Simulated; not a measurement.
# CsMgF3 (Pm-3m): convergence test of the k-point mesh from a Python script

How fine a k-point mesh does CsMgF3 (Pm-3m) need? The task is a convergence test of the k-point mesh, for CsMgF3 (Pm-3m).

All numbers are computed with an electronic-structure code, driven from Python. Level of theory: DFT PBEsol, plane waves, PAW.

**1. Starting point**

Symmetry: Pm-3m, No. 221, cubic system. Conventional cell: a = 4.252 Å, b = 4.252 Å, c = 4.252 Å, α = 90.00°, β = 90.00°, γ = 90.00°. Cs (site symmetry m-3m) is surrounded by 12 F at 3.01 Å. Around Mg (site symmetry m-3m) lie 6 F at 2.13 Å. F (site symmetry 4/mmm) has 2 Mg at 2.13 Å and 4 Cs at 3.01 Å as nearest neighbours.

No structure file is read: the coordinates are typed or built in the script.

**2. The code**

Contents of csmgf3_kconv.py:

```python
"""k-point test for CsMgF3."""

import dft as az
from ase import Atoms

atoms = Atoms(
    ["Cs", "Mg", "F", "F", "F"],
    scaled_positions=[
        [0.0, 0.0, 0.0],
        [0.5, 0.5, 0.5],
        [0.0, 0.5, 0.5],
        [0.5, 0.0, 0.5],
        [0.5, 0.5, 0.0],
    ],
    cell=[
        [4.252307, 0.0, 0.0],
        [0.0, 4.252307, 0.0],
        [0.0, 0.0, 4.252307],
    ],
    pbc=True,
)
csmgf3 = az.Crystal.from_ase(atoms)

calc = (
    csmgf3.calculation()
    .functional("PBEsol")
    .basis(450)  # cutoff of the orbital basis
    .occupations("fixed")  # no smearing
)

rows = []
for value in [(2, 2, 2), (3, 3, 3), (4, 4, 4), (5, 5, 5), (7, 7, 7)]:
    data = calc.kpoints(*value).run(threads=1, pin="off").report
    rows.append((value, data["free_energy_ev"] / len(data["lattice"]["sites"]), data["n_iterations"], data["n_kpoints"]))

print("        mesh   F/atom (eV)    iterations      k-points")
for row in rows:
    print(f"{str(row[0]):>12s}  {row[1]:12.5f}  {row[2]:12d}  {row[3]:12d}")

# the last row is the reference
for row in rows[:-1]:
    shift = 1000 * (row[1] - rows[-1][1])
    print(f"{row[0]}: {shift:+.2f} meV/atom" + ("  (within 5 meV)" if abs(shift) < 5 else ""))
```

**3. The calls as engine input**

The engine receives this input (first run):

```yaml
crystal:
  lattice:
    - [4.252307, 0.0, 0.0]
    - [0.0, 4.252307, 0.0]
    - [0.0, 0.0, 4.252307]
  atoms:
    - { symbol: Cs, position: [0.0, 0.0, 0.0] }
    - { symbol: Mg, position: [0.5, 0.5, 0.5] }
    - { symbol: F, position: [0.0, 0.5, 0.5] }
    - { symbol: F, position: [0.5, 0.0, 0.5] }
    - { symbol: F, position: [0.5, 0.5, 0.0] }
basis:
  ecutwfc: 450.0
kpoints:
  mp_grid:
    grid: [2, 2, 2]
hamiltonian:
  xc: pbesol
scf:
  occupations:
    method: fixed
```

**4. Running it**

On the command line:

```console
> python csmgf3_kconv.py
```

What it wrote:

```text
        mesh   F/atom (eV)    iterations      k-points
   (2, 2, 2)   -1981.34976             6             4
   (3, 3, 3)   -1981.35714             6             4
   (4, 4, 4)   -1981.35723             6            10
   (5, 5, 5)   -1981.35726             6            10
   (7, 7, 7)   -1981.35726             6            20
(2, 2, 2): +7.50 meV/atom
(3, 3, 3): +0.13 meV/atom  (within 5 meV)
(4, 4, 4): +0.04 meV/atom  (within 5 meV)
(5, 5, 5): +0.00 meV/atom  (within 5 meV)
```

Wall time 4.8 s (1 thread of Arm Neoverse V2, shared host); peak memory 0.4 GiB.

**5. What changed from run to run**

The engine's inputs for some of the other runs:

Run 3, against run 1:

```diff
@@ -16 +16 @@
-    grid: [2, 2, 2]
+    grid: [4, 4, 4]
```

Run 4, against run 1:

```diff
@@ -16 +16 @@
-    grid: [2, 2, 2]
+    grid: [5, 5, 5]
```

Run 5, against run 1:

```diff
@@ -16 +16 @@
-    grid: [2, 2, 2]
+    grid: [7, 7, 7]
```

Lines on the test bed's own set-up are left out of the output.

**6. The engine's runs**

One row for each of the 5 runs:

| run | k mesh | energy from run 5 (meV/atom) | gap on the mesh (eV) | SCF cycles | CPU time (s) |
| --- | --- | --- | --- | --- | --- |
| 1 | [2, 2, 2] | 7.50 | 6.53 | 6 | 0.51 |
| 2 | [3, 3, 3] | 0.13 | 6.54 | 6 | 0.37 |
| 3 | [4, 4, 4] | 0.04 | 6.54 | 6 | 0.73 |
| 4 | [5, 5, 5] | 0.00 | 6.54 | 6 | 0.72 |
| 5 | [7, 7, 7] | 0.00 | 6.54 | 6 | 1.3 |

**7. Summary of results**

| quantity | value |
| --- | --- |
| runs compared | 5 |
| last run but one, from the last | +0.00 meV/atom |
| within 5 meV/atom of the last run from | [3, 3, 3] |

What this shows: From 3×3×3 on it stays within 5 meV an atom of the value at 7×7×7; the first row (2×2×2) is off by 7.5 meV and the last but one by 0.00 meV. This cell is a computed structure, which may not be the phase found in nature. Shifts are counted from the finest mesh, which is itself no proven limit.
